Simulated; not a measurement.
# ClF5: a trial structure relaxed, part 2 of 4

Where does ClF5 go from the start given, structure listed in a database for this formula (Cmc2_1, No. 36)?

DFT PBE, scalar-relativistic, plane waves, PAW. Earlier steps stand in the parts before.

## Step 3: Rough relaxation on the coarse mesh

The input, input.yaml:

```yaml
crystal:
  lattice:
    - [3.08393779, -3.55349189, 0.0]
    - [3.08393779, 3.55349189, 0.0]
    - [0.0, 0.0, 7.54747769]
  atoms:
    - { symbol: Cl, position: [0.82212274, 0.17787726, 0.69004902] }
    - { symbol: Cl, position: [0.17787726, 0.82212274, 0.19004902] }
    - { symbol: F, position: [0.08379067, 0.46304195, 0.68132762] }
    - { symbol: F, position: [0.91620933, 0.53695805, 0.18132762] }
    - { symbol: F, position: [0.46304195, 0.08379067, 0.18132762] }
    - { symbol: F, position: [0.53695805, 0.91620933, 0.68132762] }
    - { symbol: F, position: [0.65350374, 0.34649626, 0.84573239] }
    - { symbol: F, position: [0.34649626, 0.65350374, 0.34573239] }
    - { symbol: F, position: [0.65500156, 0.34499844, 0.54644055] }
    - { symbol: F, position: [0.34499844, 0.65500156, 0.04644055] }
    - { symbol: F, position: [0.9710741, 0.0289259, 0.51112379] }
    - { symbol: F, position: [0.0289259, 0.9710741, 0.01112379] }
basis:
  ecutwfc: 420
kpoints:
  mp_grid: { grid: [4, 4, 2] }
hamiltonian:
  xc: pbe
scf:
  occupations: { method: gaussian, width: 0.1 }
  lower_state_search: "off"
output:
  forces: true
  stress: true
  eigenvalues: true
relax:
  adjacent_minimum: "off"
  f_tol: 0.04
  max_steps: 70
  cell: { stress_tol: 0.4 }
```

Launch:

```console
> dft run input.yaml --threads 1 --pin off --max-ram 2560MiB --backend cpu --events-out ev --progress --plain --runs-dir out
```

What it wrote:

```text
Warning: RAYON_NUM_THREADS=1 ignored (pool sized by the plan → 1); use --threads N
Engine: dft, x86_64-unknown-linux-gnu
Pseudopotentials: kind: paw
Pseudopotential: Cl, paw, valence charge 7, recommended cutoff 420 eV (normal), Cl.paw
Pseudopotential: F, paw, valence charge 7, recommended cutoff 420 eV (normal), F.paw
Functional definition: PBE
  parameter kappa = 0.804
  parameter beta = 0.06672455060314922
  exchange = pbe_x(kappa = kappa, mu = beta*pi^2/3)
  correlation = pbe_c(beta = beta)
Crystal: 12 atoms, lattice volume = 165.422 Å³
Basis set: ecut = 420 eV, 3241 PW (Γ), exchange–correlation on 64×64×108 points (8 copies of the dense FFT grid, shifted against one another)
Bands: 54, of which v1, the nominal top of the filled ones, is band 42 counted from 1 (41 counted from 0)
Symmetry: 4 space group operations
Space group: Cmc21 (ITA 36), of the structure as read, at distance tolerance 5.5e-5 Å
k-points: 14 of 32
Non-local potential: Cl, projectors of the file, l = 0: 2, l = 1: 2, l = 2: 2
Non-local potential: F, projectors of the file, l = 0: 2, l = 1: 2, l = 2: 1
PAW form: soft (Blöchl's): semilocal exchange-correlation on the pseudo side does not see the compensation charge
PAW one-centre angular grid: Cl, 110 points (default); XC on 64 Gauss nodes
PAW one-centre angular grid: F, 110 points (default); XC on 64 Gauss nodes
Initial density: superposition of atomic densities (neutral atoms: chi_scale 0, normalization atom), corrected by the library's trained network
Initial wavefunctions: pseudopotential atomic-orbital guess
Functional: x = pbe(κ = 0.804, μ = 0.2195149727645171), c = pbe(β = 0.06672455060314922)
SCF iter   1: F=—  HF=-10222.148473 eV  |F-HF|=—  |Δ(HF+E_count)|=         —  Δρ=1.37e-2  dr2=2.39e-1  ethr=1.77e-3  ⟨swp⟩=9.1  Hψ=3553  notcnv=0  defer=19
preconditioner: auto → Resta (q_TF=auto, 2.437 Å⁻¹)  ε∞=3.4  [insulator: Δε(μ)=3.836 eV  Ē_g=17.176 eV  σ=0.100 eV  W_gap=1.00  n_scr=40 (ndim 8)  ℏωp=26.5 eV  f_vac=0.238  D(μ)=0.00/eV (n_scr^D=0)  ε∞_Penn≈3.4]
SCF iter   2: F=—  HF=-10222.099977 eV  |F-HF|=—  |Δ(HF+E_count)|=   4.85e-2  Δρ=7.92e-3  dr2=4.33e-2  ethr=2.84e-4  ⟨swp⟩=2.0  Hψ=1299  notcnv=0  defer=84
SCF iter   3: F=—  HF=-10222.091144 eV  |F-HF|=—  |Δ(HF+E_count)|=   8.83e-3  Δρ=3.03e-3  dr2=1.02e-2  ethr=5.15e-5  ⟨swp⟩=2.0  Hψ=1108  notcnv=0  defer=84
SCF iter   4: F=—  HF=-10222.089371 eV  |F-HF|=—  |Δ(HF+E_count)|=   1.77e-3  Δρ=1.37e-3  dr2=2.49e-3  ethr=1.21e-5  ⟨swp⟩=1.0  Hψ=672  notcnv=0  defer=84
SCF iter   5: F=—  HF=-10222.088888 eV  |F-HF|=—  |Δ(HF+E_count)|=   4.83e-4  Δρ=5.50e-4  dr2=4.12e-4  ethr=2.96e-6  ⟨swp⟩=2.1  Hψ=1085  notcnv=0  defer=84
SCF iter   6: F=—  HF=-10222.088824 eV  |F-HF|=—  |Δ(HF+E_count)|=   6.40e-5  Δρ=9.29e-5  dr2=1.86e-5  ethr=4.91e-7  ⟨swp⟩=2.7  Hψ=1306  notcnv=0  defer=84
SCF iter   7: F=—  HF=-10222.089198 eV  |F-HF|=—  |Δ(HF+E_count)|=   3.73e-4  Δρ=5.91e-5  dr2=4.83e-6  ethr=2.21e-8  ⟨swp⟩=2.0  Hψ=1095  notcnv=0  defer=84
SCF iter   8: F=—  HF=-10222.089197 eV  |F-HF|=—  |Δ(HF+E_count)|=   3.86e-7  Δρ=1.35e-5  dr2=2.42e-7  ethr=5.75e-9  ⟨swp⟩=2.0  Hψ=1008  notcnv=0  defer=84
SCF iter   9: F=-10222.089197 eV  HF=-10222.089197 eV  |F-HF|=1.44e-8  |Δ(HF+E_count)|=   2.35e-7  Δρ=4.54e-6  dr2=2.92e-8  ethr=1.19e-10  ⟨swp⟩=11.6  Hψ=3390  notcnv=0
SCF 1 converged in 9 iterations: F = -10222.089197 eV  dr2 = 2.92e-8
relax step   1: F+E_penalty+E_count = -10222.08919746 eV  Δ(F+E_penalty+E_count) = +0.000e0 eV  max|allowed force component| = 4.034e-1 eV/Å  Δτ_max = 0.0000 Å  P = +4.262 GPa  Ω = 165.422 Å³  (9 SCF iters, dr2 threshold 1.00e-7 eV, accepted)
Crystal: 12 atoms, lattice volume = 187.385 Å³
Basis set: ecut = 420 eV, 3649 PW (Γ), exchange–correlation on 64×64×108 points (8 copies of the dense FFT grid, shifted against one another)
Initial density: handed on by an earlier stage of this run
Initial wavefunctions: those handed on with the density
iter 1 solved again at ethr=6.94e-4 eV; its pass at ethr=3.10e-3 eV (dr2=5.83e-1 eV) is discarded
SCF iter   1: F=—  HF=-10222.167093 eV  |F-HF|=—  |Δ(HF+E_count)|=         —  Δρ=3.34e-2  dr2=5.84e-1  ethr=6.94e-4  ⟨swp⟩=2.1  Hψ=3900  notcnv=0
preconditioner: auto → Resta (q_TF=auto, 2.387 Å⁻¹)  ε∞=3.2  [insulator: Δε(μ)=3.489 eV  Ē_g=16.798 eV  σ=0.100 eV  W_gap=1.00  n_scr=40 (ndim 8)  ℏωp=24.9 eV  f_vac=0.333  D(μ)=0.00/eV (n_scr^D=0)  ε∞_Penn≈3.2]
SCF iter   2: F=—  HF=-10222.068127 eV  |F-HF|=—  |Δ(HF+E_count)|=   9.90e-2  Δρ=1.50e-2  dr2=7.33e-2  ethr=6.94e-4  ⟨swp⟩=2.2  Hψ=1207  notcnv=0
SCF iter   3: F=—  HF=-10222.073053 eV  |F-HF|=—  |Δ(HF+E_count)|=   4.93e-3  Δρ=5.32e-3  dr2=1.42e-2  ethr=8.72e-5  ⟨swp⟩=2.0  Hψ=1120  notcnv=0
SCF iter   4: F=—  HF=-10222.075151 eV  |F-HF|=—  |Δ(HF+E_count)|=   2.10e-3  Δρ=1.32e-3  dr2=1.15e-3  ethr=1.70e-5  ⟨swp⟩=3.0  Hψ=1355  notcnv=0
SCF iter   5: F=—  HF=-10222.076503 eV  |F-HF|=—  |Δ(HF+E_count)|=   1.35e-3  Δρ=6.87e-4  dr2=5.35e-4  ethr=1.36e-6  ⟨swp⟩=2.0  Hψ=1235  notcnv=0
SCF iter   6: F=—  HF=-10222.076425 eV  |F-HF|=—  |Δ(HF+E_count)|=   7.86e-5  Δρ=1.27e-4  dr2=1.63e-5  ethr=6.37e-7  ⟨swp⟩=2.0  Hψ=989  notcnv=0
SCF iter   7: F=—  HF=-10222.076443 eV  |F-HF|=—  |Δ(HF+E_count)|=   1.80e-5  Δρ=7.30e-5  dr2=6.43e-6  ethr=1.94e-8  ⟨swp⟩=2.0  Hψ=1176  notcnv=0
SCF iter   8: F=-10222.076443 eV  HF=-10222.076443 eV  |F-HF|=7.72e-8  |Δ(HF+E_count)|=   4.30e-8  Δρ=2.32e-5  dr2=6.83e-7  ethr=1.43e-9  ⟨swp⟩=8.1  Hψ=3451  notcnv=0
SCF 2 converged in 8 iterations: F = -10222.076443 eV  dr2 = 6.83e-7
relax step   2: F+E_penalty+E_count = -10222.07644280 eV  Δ(F+E_penalty+E_count) = +1.275e-2 eV  max|allowed force component| = 3.712e-1 eV/Å  Δτ_max = 0.0830 Å  P = +0.452 GPa  Ω = 187.385 Å³  energy of the carried Pulay correction = -9.348e-2 eV  (8 SCF iters, dr2 threshold 1.20e-6 eV, accepted)
Crystal: 12 atoms, lattice volume = 179.356 Å³
Basis set: ecut = 420 eV, 3483 PW (Γ), exchange–correlation on 64×64×108 points (8 copies of the dense FFT grid, shifted against one another)
iter 1 solved again at ethr=8.60e-5 eV; its pass at ethr=3.10e-3 eV (dr2=7.23e-2 eV) is discarded
SCF iter   1: F=—  HF=-10222.154470 eV  |F-HF|=—  |Δ(HF+E_count)|=         —  Δρ=1.32e-2  dr2=7.27e-2  ethr=8.60e-5  ⟨swp⟩=1.6  Hψ=3733  notcnv=0
preconditioner: auto → Resta (q_TF=auto, 2.404 Å⁻¹)  ε∞=3.2  [insulator: Δε(μ)=3.572 eV  Ē_g=16.961 eV  σ=0.100 eV  W_gap=1.00  n_scr=40 (ndim 8)  ℏωp=25.4 eV  f_vac=0.296  D(μ)=0.00/eV (n_scr^D=0)  ε∞_Penn≈3.2]
SCF iter   2: F=—  HF=-10222.144581 eV  |F-HF|=—  |Δ(HF+E_count)|=   9.89e-3  Δρ=6.12e-3  dr2=9.86e-3  ethr=8.60e-5  ⟨swp⟩=3.0  Hψ=1231  notcnv=0
SCF iter   3: F=—  HF=-10222.145784 eV  |F-HF|=—  |Δ(HF+E_count)|=   1.20e-3  Δρ=2.07e-3  dr2=2.09e-3  ethr=1.17e-5  ⟨swp⟩=2.0  Hψ=1036  notcnv=0
SCF iter   4: F=—  HF=-10222.145978 eV  |F-HF|=—  |Δ(HF+E_count)|=   1.94e-4  Δρ=5.12e-4  dr2=1.42e-4  ethr=2.48e-6  ⟨swp⟩=2.0  Hψ=1066  notcnv=0
SCF iter   5: F=—  HF=-10222.146604 eV  |F-HF|=—  |Δ(HF+E_count)|=   6.26e-4  Δρ=2.37e-4  dr2=6.11e-5  ethr=1.69e-7  ⟨swp⟩=2.0  Hψ=1259  notcnv=0
SCF iter   6: F=—  HF=-10222.146595 eV  |F-HF|=—  |Δ(HF+E_count)|=   9.64e-6  Δρ=4.23e-5  dr2=1.87e-6  ethr=7.27e-8  ⟨swp⟩=2.0  Hψ=1074  notcnv=0
SCF iter   7: F=-10222.146596 eV  HF=-10222.146596 eV  |F-HF|=3.69e-7  |Δ(HF+E_count)|=   1.81e-6  Δρ=2.46e-5  dr2=7.00e-7  ethr=1.43e-9  ⟨swp⟩=7.1  Hψ=3040  notcnv=0
SCF 3 converged in 7 iterations: F = -10222.146596 eV  dr2 = 7.00e-7
relax step   3: F+E_penalty+E_count = -10222.14659610 eV  Δ(F+E_penalty+E_count) = -7.015e-2 eV  max|allowed force component| = 3.063e-1 eV/Å  Δτ_max = 0.0361 Å  P = +1.565 GPa  Ω = 179.356 Å³  energy of the carried Pulay correction = -6.068e-2 eV  (7 SCF iters, dr2 threshold 1.20e-6 eV, accepted)
[... from here on, the SCF cycles and remarks between the steps are left out ...]
relax step   4: F+E_penalty+E_count = -10222.15403818 eV  Δ(F+E_penalty+E_count) = -7.442e-3 eV  max|allowed force component| = 2.658e-1 eV/Å  Δτ_max = 0.0113 Å  P = +1.439 GPa  Ω = 178.982 Å³  energy of the carried Pulay correction = -5.912e-2 eV  (5 SCF iters, dr2 threshold 1.20e-6 eV, accepted)
relax step   5: F+E_penalty+E_count = -10222.16663526 eV  Δ(F+E_penalty+E_count) = -1.260e-2 eV  max|allowed force component| = 1.523e-1 eV/Å  Δτ_max = 0.0162 Å  P = -0.316 GPa  Ω = 179.838 Å³  energy of the carried Pulay correction = -6.270e-2 eV  (6 SCF iters, dr2 threshold 1.20e-6 eV, accepted)
relax step   6: F+E_penalty+E_count = -10222.17116961 eV  Δ(F+E_penalty+E_count) = -4.534e-3 eV  max|allowed force component| = 2.230e-2 eV/Å  Δτ_max = 0.0341 Å  P = +0.023 GPa  Ω = 179.383 Å³  energy of the carried Pulay correction = -6.080e-2 eV  (6 SCF iters, dr2 threshold 1.20e-6 eV, accepted)
relax step   7: F+E_penalty+E_count = -10222.27590492 eV  Δ(F+E_penalty+E_count) = -1.047e-1 eV  max|allowed force component| = 1.957e-2 eV/Å  Δτ_max = 0.0000 Å  P = +1.148 GPa  Ω = 179.383 Å³  stress off target by 1.20e0 GPa  SCF on the basis re-selected at this cell (its energy is not comparable with the rows above)  (7 SCF iters)
relax step   8: F+E_penalty+E_count = -10222.27999488 eV  Δ(F+E_penalty+E_count) = -4.090e-3 eV  max|allowed force component| = 3.246e-2 eV/Å  Δτ_max = 0.0371 Å  P = +0.797 GPa  Ω = 185.679 Å³  energy of the carried Pulay correction = -3.181e-2 eV  (8 SCF iters, dr2 threshold 1.20e-6 eV, accepted)
relax step   9: F+E_penalty+E_count = -10222.22174301 eV  Δ(F+E_penalty+E_count) = +5.825e-2 eV  max|allowed force component| = 2.799e-2 eV/Å  Δτ_max = 0.0369 Å  P = +0.111 GPa  Ω = 197.139 Å³  energy of the carried Pulay correction = -1.180e-1 eV  (8 SCF iters, dr2 threshold 1.20e-6 eV, accepted)
relax step  10: F+E_penalty+E_count = -10222.35747218 eV  Δ(F+E_penalty+E_count) = -1.357e-1 eV  max|allowed force component| = 3.131e-2 eV/Å  Δτ_max = 0.0000 Å  P = +0.495 GPa  Ω = 197.139 Å³  stress off target by 5.78e-1 GPa  SCF on the basis re-selected at this cell (its energy is not comparable with the rows above)  (7 SCF iters)
relax step  11: F+E_penalty+E_count = -10222.31843250 eV  Δ(F+E_penalty+E_count) = +3.904e-2 eV  max|allowed force component| = 1.693e-1 eV/Å  Δτ_max = 0.0416 Å  P = -0.293 GPa  Ω = 207.204 Å³  energy of the carried Pulay correction = -5.031e-2 eV  (8 SCF iters, dr2 threshold 8.35e-7 eV, accepted)
relax step  12: F+E_penalty+E_count = -10222.30582866 eV  Δ(F+E_penalty+E_count) = +1.260e-2 eV  max|allowed force component| = 4.079e-2 eV/Å  Δτ_max = 0.0203 Å  P = +0.031 GPa  Ω = 209.909 Å³  energy of the carried Pulay correction = -6.776e-2 eV  (6 SCF iters, dr2 threshold 1.20e-6 eV, accepted)
relax step  13: F+E_penalty+E_count = -10222.30554714 eV  Δ(F+E_penalty+E_count) = +2.815e-4 eV  max|allowed force component| = 1.514e-2 eV/Å  Δτ_max = 0.0238 Å  P = -0.021 GPa  Ω = 210.015 Å³  energy of the carried Pulay correction = -6.835e-2 eV  (8 SCF iters, dr2 threshold 1.04e-7 eV, accepted)
iter 1 solved again at ethr=8.84e-7 eV; its pass at ethr=3.10e-3 eV (dr2=7.43e-4 eV) is discarded
SCF iter   1: F=—  HF=-10222.370322 eV  |F-HF|=—  |Δ(HF+E_count)|=         —  Δρ=9.38e-4  dr2=2.44e-4  ethr=8.84e-7  ⟨swp⟩=3.0  Hψ=5342  notcnv=0
preconditioner: auto → Resta (q_TF=auto, 2.342 Å⁻¹)  ε∞=3.1  [insulator: Δε(μ)=3.438 eV  Ē_g=16.388 eV  σ=0.100 eV  W_gap=1.00  n_scr=40 (ndim 8)  ℏωp=23.5 eV  f_vac=0.381  D(μ)=0.00/eV (n_scr^D=0)  ε∞_Penn≈3.1]
SCF iter   2: F=—  HF=-10222.378288 eV  |F-HF|=—  |Δ(HF+E_count)|=   7.97e-3  Δρ=4.06e-4  dr2=6.50e-5  ethr=2.91e-7  ⟨swp⟩=2.0  Hψ=1316  notcnv=0
SCF iter   3: F=—  HF=-10222.381177 eV  |F-HF|=—  |Δ(HF+E_count)|=   2.89e-3  Δρ=1.81e-4  dr2=9.60e-6  ethr=7.73e-8  ⟨swp⟩=2.0  Hψ=1166  notcnv=0
SCF iter   4: F=—  HF=-10222.381811 eV  |F-HF|=—  |Δ(HF+E_count)|=   6.34e-4  Δρ=2.80e-5  dr2=6.72e-7  ethr=1.14e-8  ⟨swp⟩=2.1  Hψ=1238  notcnv=0
SCF iter   5: F=—  HF=-10222.382027 eV  |F-HF|=—  |Δ(HF+E_count)|=   2.16e-4  Δρ=1.68e-5  dr2=3.69e-7  ethr=8.00e-10  ⟨swp⟩=2.0  Hψ=1344  notcnv=0
SCF iter   6: F=-10222.382027 eV  HF=-10222.382027 eV  |F-HF|=4.07e-8  |Δ(HF+E_count)|=   1.15e-7  Δρ=2.04e-6  dr2=3.87e-9  ethr=9.14e-12  ⟨swp⟩=5.2  Hψ=3501  notcnv=0
SCF 14 converged in 6 iterations: F = -10222.382027 eV  dr2 = 3.87e-9
relax step  14: F+E_penalty+E_count = -10222.38202727 eV  Δ(F+E_penalty+E_count) = -7.648e-2 eV  max|allowed force component| = 1.469e-2 eV/Å  Δτ_max = 0.0000 Å  P = +0.181 GPa  Ω = 210.015 Å³  stress off target by 2.50e-1 GPa  SCF on the basis re-selected at this cell (its energy is not comparable with the rows above)  (6 SCF iters)
basis re-selected at this cell: Δ(F+E_penalty+E_count) = -7.648e-2 eV, ΔP = +0.202 GPa vs the last step (what re-selecting the basis moved, of the pressure what is left beyond the Pulay correction that the steps carried, after the strain that the cell walked since its last selection, with what the two solves' SCF thresholds leave and, on support functions, any second-order correction that the steps lacked; it is no measure of the basis error at this ecutwfc). This SCF's stress stands 2.50e-1 GPa from its target on what of the cell is left free (relax.cell.stress_tol is 4.00e-1 GPa) and its largest allowed force component is 1.47e-2 eV/Å (relax.f_tol is 4.00e-2 eV/Å): within both
SCF converged after 6 iterations
Free energy (F): -10222.382027 eV
Harris-Foulkes:  -10222.382027 eV  (|F-HF|=4.07e-8)
Internal energy: -10222.382027 eV  (E = F + TS)
E sigma→0 (E₀):  -10222.382027 eV
Fermi energy:    -0.805601 eV
--- Per-component energies (eV) ---
  E_band       = -896.004550
  E_kinetic    = 2367.412890
  E_local      = -8781.638696  (includes V_loc(G=0)·N_el)
  E_nonlocal   = 790.516928
  E_hartree    = 3313.051464
  E_xc         = -1002.387286
  E_vxc        = -1254.433845  (∫ρ·V_xc dr)
  E_paw        = -3314.153806  (= ΣΔE_a)
  E_vpaw       = -643.986995  (= ΣTr[D̂ρ^β])
  E_aug_tail   = 0.020394  (compensation charges beyond the density's cutoff)
  E_ewald      = -3595.203915
  E_smearing   = -0.000000  (= −TS)
  E_closure    = 0.000000  (closes the sum)
  Σ components = -10222.382027   (vs F -10222.382027, Δ=0.00e0)
--- Forces (eV/Å), atoms counted from 1 ---
  atom   1  Cl     0.00000000     0.00205712     0.00351042
  atom   2  Cl     0.00000000    -0.00205712     0.00351042
  atom   3  F      0.00774457    -0.00063877     0.00177017
  atom   4  F     -0.00774457     0.00063877     0.00177017
  atom   5  F      0.00774457     0.00063877     0.00177017
  atom   6  F     -0.00774457    -0.00063877     0.00177017
  atom   7  F      0.00000000     0.00001831     0.01055707
  atom   8  F      0.00000000    -0.00001831     0.01055707
  atom   9  F     -0.00000000    -0.01240489    -0.01468630
  atom  10  F     -0.00000000     0.01240489    -0.01468630
  atom  11  F      0.00000000     0.00715748    -0.00291699
  atom  12  F      0.00000000    -0.00715748    -0.00291699
  max |Σ_I F_I| component: 9.08e-6 eV/Å
--- Stress (GPa, compression-positive) ---
        0.250128       0.000000       0.000000
        0.000000       0.145252       0.000000
        0.000000       0.000000       0.147857
  P = ⅓ Tr σ = 0.1811 GPa (1.811 kbar)
--- Band table (eV; the first three rows and the last of 14) ---
  k-point 0: bands = ["-27.7944", "-27.7726", "-24.5583", "-24.5472", "-24.2225", "-24.2186", "-24.2055", "-24.1885", "-23.3384", "-23.3286", "-16.9630", "-16.9450", "-9.9705", "-9.9447", "-9.9028", "-9.9026", "-9.8776", "-9.8403", "-6.0057", "-5.9791", "-5.9451", "-5.9437", "-5.6647", "-5.6418", "-5.6075", "-5.4749", "-4.8599", "-4.7681", "-4.1210", "-4.0366", "-4.0182", "-3.9655", "-3.9288", "-3.9055", "-3.7973", "-3.7780", "-3.7039", "-3.6971", "-3.1774", "-3.1295", "-2.8560", "-2.5620", "0.9887", "1.0088", "2.7635", "2.8857", "3.0083", "3.0123", "6.3123", "8.5466", "8.9418", "10.4373", "10.6253", "10.8544"]
  k-point 1: bands = ["-27.7835", "-27.7835", "-24.5525", "-24.5525", "-24.2205", "-24.2205", "-24.1971", "-24.1971", "-23.3336", "-23.3336", "-16.9538", "-16.9538", "-10.0239", "-10.0239", "-9.8902", "-9.8902", "-9.8027", "-9.8027", "-5.9801", "-5.9801", "-5.9604", "-5.9604", "-5.6389", "-5.6389", "-5.5563", "-5.5563", "-4.8091", "-4.8091", "-4.0590", "-4.0590", "-3.9671", "-3.9671", "-3.9592", "-3.9592", "-3.7553", "-3.7553", "-3.7546", "-3.7546", "-3.1501", "-3.1501", "-2.7105", "-2.7105", "1.0465", "1.0465", "2.7758", "2.7758", "3.0105", "3.0105", "7.0135", "7.0135", "10.5325", "10.5325", "10.5784", "10.5784"]
  k-point 2: bands = ["-27.7878", "-27.7722", "-24.5613", "-24.5413", "-24.2334", "-24.2275", "-24.2020", "-24.1889", "-23.3403", "-23.3326", "-16.9678", "-16.9098", "-10.0295", "-9.9919", "-9.9283", "-9.9072", "-9.8463", "-9.8063", "-6.0026", "-5.9572", "-5.9566", "-5.9154", "-5.6561", "-5.6236", "-5.5800", "-5.5063", "-4.8737", "-4.7310", "-4.0779", "-4.0366", "-4.0219", "-3.9486", "-3.9333", "-3.9191", "-3.8323", "-3.7661", "-3.7017", "-3.6976", "-3.1828", "-3.1494", "-2.7989", "-2.5588", "0.9504", "1.1202", "2.7224", "2.8626", "2.8757", "2.9263", "6.7466", "8.7502", "9.1754", "9.5056", "10.3796", "10.7972"]
  k-point 13: bands = ["-27.7708", "-27.7708", "-24.5514", "-24.5514", "-24.2295", "-24.2295", "-24.2015", "-24.2015", "-23.3583", "-23.3583", "-16.9160", "-16.9160", "-10.0598", "-10.0598", "-9.8642", "-9.8642", "-9.7977", "-9.7977", "-5.9656", "-5.9656", "-5.9323", "-5.9323", "-5.7207", "-5.7207", "-5.4511", "-5.4511", "-4.9140", "-4.9140", "-4.0499", "-4.0499", "-4.0270", "-4.0270", "-3.8550", "-3.8550", "-3.7349", "-3.7349", "-3.7230", "-3.7230", "-3.1854", "-3.1854", "-2.7328", "-2.7328", "1.0552", "1.0552", "2.7765", "2.7765", "3.0324", "3.0324", "8.8544", "8.8544", "9.2830", "9.2830", "9.3249", "9.3249"]
--- Relaxed structure (11 steps of the walk, 11 accepted, 3 SCFs on fresh bases) ---
  F+E_penalty+E_count = -10222.38202727 eV   max|allowed force component| = 1.469e-2 eV/Å   (the final SCF, on the basis selected at the relaxed cell)
  cell:  # Å, volume = 210.0152 Å³
    - [3.382880986254365, -3.85979419443699, 8.344181276735142e-17]
    - [3.382880986254365, 3.85979419443699, 8.344181276735142e-17]
    - [2.0421138919107123e-16, 1.059183950097986e-32, 8.04210726081944]
  atoms:
    - { symbol: Cl, position: [0.8200624996372845, 0.1799375003627153, 0.6886110652606716] }
    - { symbol: Cl, position: [0.17993750036271533, 0.8200624996372845, 0.18861106526067165] }
    - { symbol: F, position: [0.06447093107333367, 0.44044681079826764, 0.6809384441762881] }
    - { symbol: F, position: [0.9355290689266662, 0.5595531892017322, 0.1809384441762879] }
    - { symbol: F, position: [0.4404468107982676, 0.06447093107333363, 0.1809384441762879] }
    - { symbol: F, position: [0.5595531892017322, 0.9355290689266662, 0.6809384441762881] }
    - { symbol: F, position: [0.6569413267532644, 0.34305867324673556, 0.8314686772061883] }
    - { symbol: F, position: [0.34305867324673556, 0.6569413267532644, 0.33146867720618833] }
    - { symbol: F, position: [0.6705493980231041, 0.3294506019768959, 0.5454861651350095] }
    - { symbol: F, position: [0.3294506019768959, 0.6705493980231041, 0.045486165135009526] }
    - { symbol: F, position: [0.969364796268744, 0.030635203731256038, 0.5285581940455549] }
    - { symbol: F, position: [0.030635203731256055, 0.969364796268744, 0.028558194045554906] }
```

It took 2.1 min on 1 thread of Intel Xeon Platinum 8488C (Sapphire Rapids), shared host; peak memory 0.48 GiB.

Relaxation path:

```
step  E - E(step 1) (eV/cell)  largest force component (eV/Å)  pressure (GPa)  volume (Å³)
   1                   0.0000                          0.4034            4.26       165.42
   2                   0.0128                          0.3712            0.45       187.38
   3                  -0.0574                          0.3063            1.57       179.36
   4                  -0.0648                          0.2658            1.44       178.98
   5                  -0.0774                          0.1523           -0.32       179.84
   6                  -0.0820                          0.0223            0.02       179.38
   7                  -0.1867                          0.0196            1.15       179.38
   8                  -0.1908                          0.0325            0.80       185.68
   9                  -0.1325                          0.0280            0.11       197.14
  10                  -0.2683                          0.0313            0.49       197.14
  11                  -0.2292                          0.1693           -0.29       207.20
  12                  -0.2166                          0.0408            0.03       209.91
  13                  -0.2164                          0.0151           -0.02       210.02
  14                  -0.2928                          0.0147            0.18       210.02
```

Step 1 is the start. Steps 7, 10, 14 each repeat the geometry before them on a plane-wave basis chosen anew, so the energy can jump there without any move. The walk judges its steps with a correction for the finite basis (Pulay term) that this column leaves out, so accepted steps can climb here and lower ones be refused.

Lengths and angles in the start's conventional setting:

|  | before | after | change |
| --- | --- | --- | --- |
| a (Å) | 6.168 | 6.766 | +9.7 % |
| b (Å) | 7.107 | 7.720 | +8.6 % |
| c (Å) | 7.547 | 8.042 | +6.6 % |
| volume (Å³/atom) | 13.79 | 17.50 | +27.0 % |
| shortest distance (Å) | 1.608 | 1.630 | +1.4 % |
| space group (0.01 Å) | Cmc2_1 | Cmc2_1 | same |

The end holds layers, chains or molecules that no bond joins, and this functional has no dispersion term, so the space between them comes out too large.

Forces and stress were held to the start's 4 operations: a distortion of lower symmetry was not tested.

(Part 2 of 4 ends here.)
